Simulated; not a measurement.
# CH₈FNSi₂: a spread of methods and bases, part 2 of 2

Gaussian basis; the settings change from run to run. The steps go on from the part before.

### 9 B3LYP5/def2-mTZVPP

Contents of in.yaml:

```yaml
crystal:
  periodic: [false, false, false]
  atoms:
    - {symbol: C, position_ang: [-0.468814, -0.072976, 2.087036]}
    - {symbol: Si, position_ang: [0.178081, 0.872145, 0.616750]}
    - {symbol: N, position_ang: [-0.408189, 0.251678, -0.897153]}
    - {symbol: Si, position_ang: [0.435229, -0.671669, -2.054280]}
    - {symbol: F, position_ang: [0.418196, -2.240155, -1.720944]}
    - {symbol: H, position_ang: [-0.073030, 0.344800, 3.016832]}
    - {symbol: H, position_ang: [-0.177588, -1.124346, 2.030475]}
    - {symbol: H, position_ang: [-1.559760, -0.024621, 2.137074]}
    - {symbol: H, position_ang: [-0.215090, 2.302678, 0.747290]}
    - {symbol: H, position_ang: [1.659240, 0.772835, 0.542328]}
    - {symbol: H, position_ang: [-1.401052, 0.351136, -1.060605]}
    - {symbol: H, position_ang: [-0.223628, -0.529457, -3.372902]}
    - {symbol: H, position_ang: [1.856907, -0.266650, -2.057103]}
basis:
  gaussian: {orbitals: def2-mTZVPP}
hamiltonian: {xc: {name: B3LYP5}}
output: {forces: true}
```

On the command line:

```
dft run in.yaml --threads 4 --pin off --events-out ev --progress --plain --max-ram 10444MiB
```

The program printed, shortened:

```text
Functional definition: B3LYP5
  name "B3LYP5"
  cite "Stephens, Devlin, Chabalowski & Frisch, J. Phys. Chem. 98, 11623 (1994) doi:10.1021/j100096a001"
  cite "Becke, Phys. Rev. A 38, 3098 (1988) doi:10.1103/PhysRevA.38.3098"
  cite "Lee, Yang & Parr, Phys. Rev. B 37, 785 (1988) doi:10.1103/PhysRevB.37.785"
  cite "Vosko, Wilk & Nusair, Can. J. Phys. 58, 1200 (1980) doi:10.1139/p80-159"
[...]
1487 factors; integrals over basis functions are off by at most 1.6e-3 eV
[...]
mean field -21130.86624145 eV, -776.5450113576 hartree, gradient 3.5e-5 eV, S^2 0.000000; 0 other end points of the search recorded, 0 dependent functions left out
[...]
reference -21130.86653324 eV, -776.5450220806 hartree; 29, 29 occupied and 132, 132 virtual orbitals, 1487 factors
Total energy: -21130.86653324 eV, -776.5450220806 hartree
[...]
Atom 3 at     0.435229    -0.671669    -2.054280 Å, force     0.182229     0.373764    -0.422377 eV/Å
Atom 4 at     0.418196    -2.240155    -1.720944 Å, force     0.000914    -0.510397     0.102091 eV/Å
Atom 5 at    -0.073030     0.344800     3.016832 Å, force    -0.004311    -0.011602     0.039051 eV/Å
Atom 6 at    -0.177588    -1.124346     2.030475 Å, force    -0.010081    -0.027010     0.029785 eV/Å
Atom 7 at    -1.559760    -0.024621     2.137074 Å, force    -0.020356    -0.018216     0.027281 eV/Å
Atom 8 at    -0.215090     2.302678     0.747290 Å, force     0.024073    -0.070382    -0.005121 eV/Å
Atom 9 at     1.659240     0.772835     0.542328 Å, force    -0.085498     0.015544     0.014160 eV/Å
Atom 10 at    -1.401052     0.351136    -1.060605 Å, force    -0.087651     0.015615    -0.015071 eV/Å
Atom 11 at    -0.223628    -0.529457    -3.372902 Å, force     0.046059    -0.011099     0.070770 eV/Å
Atom 12 at     1.856907    -0.266650    -2.057103 Å, force    -0.086746    -0.033933    -0.012933 eV/Å
Dipole moment:    -0.234736     0.259051     0.120144 e Å
```

It took 1.6 s on 4 threads of INTEL XEON PLATINUM 8581C at 2.30GHz, shared host; peak memory 0.5 GiB.

Largest force 0.593 eV/Å, dipole 1.78 D.

### 10 wB97M-V/def2-mTZVPP

This run has charge +1, multiplicity 2, high accuracy.

Changes to in.yaml since step 9:

```diff
@@ -18,3 +18,6 @@
   gaussian: {orbitals: def2-mTZVPP}
-hamiltonian: {xc: {name: B3LYP5}}
+total_charge: 1
+magnetization: {spin_polarized: true, initial_magnetization: 1}
+hamiltonian: {xc: {name: wB97M-V}}
+accuracy: high
 output: {forces: true}
```

The command is unchanged.

The program printed:

```text
Functional definition: wB97M-V
  name "wB97M-V"
  cite "Mardirossian & Head-Gordon, J. Chem. Phys. 144, 214110 (2016) doi:10.1063/1.4952647"
  cite "Becke, J. Chem. Phys. 107, 8554 (1997) doi:10.1063/1.475007"
  cite "Vydrov & Van Voorhis, J. Chem. Phys. 133, 244103 (2010) doi:10.1063/1.3521275"
  # Of w^i u^j: cxij and so on, Table III.
  parameter omega = 0.3/bohr
  parameter cx = 0.15
  parameter cx01 = 1.007
  parameter cx10 = 0.259
  parameter css00 = 0.443
  parameter css04 = -1.437
  parameter css10 = -4.535
  parameter css20 = -3.390
  parameter css43 = 4.278
  parameter cos00 = 1.000
  parameter cos10 = 1.358
  parameter cos20 = 2.924
  parameter cos21 = -8.812
  parameter cos60 = -1.390
  parameter cos61 = 9.142
  parameter b = 6.0
  parameter c = 0.01
  gx(w, u) = 1 - cx + cx01*u + cx10*w
  gss(w, u) = css00 + css04*u^4 + css10*w + css20*w^2 + css43*w^4*u^3
  gos(w, u) = cos00 + cos10*w + (cos20 + cos21*u)*w^2 + (cos60 + cos61*u)*w^6
  exchange = spin_sum(e_x_unif_sr(omega)*gx(b97_w, b97_u_x)) + cx*exact_x_sr(omega) + exact_x_lr(omega)
  correlation = spin_sum(e_c_pw_mod_same_spin*gss(b97_w, b97_u_same))
      + integral(e_c_pw_mod_opposite_spin*gos(b97_w_opposite, b97_u_opposite)) + vv10(b, c)
3392 factors; integrals over basis functions are off by at most 2.2e-8 eV
539 factors; integrals over basis functions are off by at most 2.2e-9 eV
mean field evaluation 1: about -21106.7440 eV, gradient 6.3e1 eV
mean field evaluation 2: about -21100.5507 eV, gradient 7.5e1 eV
mean field evaluation 4: about -21121.5196 eV, gradient 4.8e0 eV
mean field evaluation 8: about -21121.8889 eV, gradient 1.0e0 eV
mean field evaluation 16: about -21122.1611 eV, gradient 4.0e-2 eV
mean field evaluation 32: about -21122.1612 eV, gradient 5.9e-5 eV
mean field -21122.16116165 eV, -776.2251055757 hartree, gradient 5.4e-8 eV, S^2 0.757991; 2 other end points of the search recorded, 0 dependent functions left out
the calculation of the forces begins
reference -21122.16116777 eV, -776.2251058006 hartree; 29, 28 occupied and 132, 133 virtual orbitals, 3392 factors
Total energy: -21122.16116777 eV, -776.2251058006 hartree
Atom 0 at    -0.468814    -0.072976     2.087036 Å, force    -0.994515    -0.925148     0.381172 eV/Å
Atom 1 at     0.178081     0.872145     0.616750 Å, force     2.003268     1.231357     1.240769 eV/Å
Atom 2 at    -0.408189     0.251678    -0.897153 Å, force    -1.625656     0.636375     1.607204 eV/Å
Atom 3 at     0.435229    -0.671669    -2.054280 Å, force     2.445859    -2.229959    -3.483283 eV/Å
Atom 4 at     0.418196    -2.240155    -1.720944 Å, force    -0.375651     0.543092     0.527046 eV/Å
Atom 5 at    -0.073030     0.344800     3.016832 Å, force     0.235249     0.320962    -0.276102 eV/Å
Atom 6 at    -0.177588    -1.124346     2.030475 Å, force     0.082389     0.059101    -0.123606 eV/Å
Atom 7 at    -1.559760    -0.024621     2.137074 Å, force     0.043791     0.038960    -0.028873 eV/Å
Atom 8 at    -0.215090     2.302678     0.747290 Å, force    -0.327039    -0.163620    -0.283491 eV/Å
Atom 9 at     1.659240     0.772835     0.542328 Å, force    -0.382016    -0.098686    -0.167293 eV/Å
Atom 10 at    -1.401052     0.351136    -1.060605 Å, force    -0.617256     0.155399    -0.131690 eV/Å
Atom 11 at    -0.223628    -0.529457    -3.372902 Å, force    -0.097997     0.251714     0.465546 eV/Å
Atom 12 at     1.856907    -0.266650    -2.057103 Å, force    -0.390426     0.180453     0.272603 eV/Å
Dipole moment:    -0.458947     0.704743     0.377411 e Å
```

Wall time 45 s (4 threads of INTEL XEON PLATINUM 8581C at 2.30GHz, shared host); peak memory 2.1 GiB.

Largest force 4.805 eV/Å, ⟨S²⟩ 0.758.

### 11 The runs in one table

```csv
level,charge,multiplicity,geometry,functions,energy (eV),time
BHLYP/aug-cc-pVDZ,0,3,shaken,195,-21122.194,19 s
B97M-V/x2c-TZVPPall,0,1,relaxed,289,-21167.160,2.4 s
r2SCAN50/aug-cc-pVTZ,0,1,shaken,422,-21122.574,10 s
CCSD/6-31G,0,1,shaken,69,-21074.206,1.6 s
B97/x2c-TZVPPall,0,1,relaxed,289,-21168.797,3.4 s
BLYP/def2-TZVPD,0,1,relaxed,272,-21134.819,2.1 s
r2SCAN/6-31++G**,0,1,shaken,151,-21103.042,1.8 s
B3LYP5/def2-mTZVPP,0,1,relaxed,161,-21130.867,1.6 s
wB97M-V/def2-mTZVPP,1,2,relaxed,161,-21122.161,45 s
```

### 12 Outcome

What follows sums up all 2 parts.

| quantity | value |
| --- | --- |
| runs | 9 |
| quickest | CCSD/6-31G, 1.6 s |
| slowest | wB97M-V/def2-mTZVPP, 45 s |
| spread of total energies, same state and geometry | 37.9 eV |
| dipole, same state and geometry | 1.73 to 1.78 D |

In words: wB97M-V/def2-mTZVPP took 28 times as long as CCSD/6-31G. The jobs differ in tasks and options as well as level. The totals spread over 38 eV; they can't be compared across methods or bases. Some of these runs are scalar-relativistic and others not, which shifts the totals of all-electron atoms past neon by eV; core potentials, where a basis has them, take the core out of the total altogether. At the PBE0-D4/def2-TZVP geometry and in the same state, runs without warnings or point charges leave forces up to 0.82 eV/Å (BLYP/def2-TZVPD), against 92.8 eV/Å where the atoms were moved.

Hardware for the timed runs behind this: 4 threads of Intel Xeon Platinum 8581C. The machines were shared with other jobs. The program was a development build.
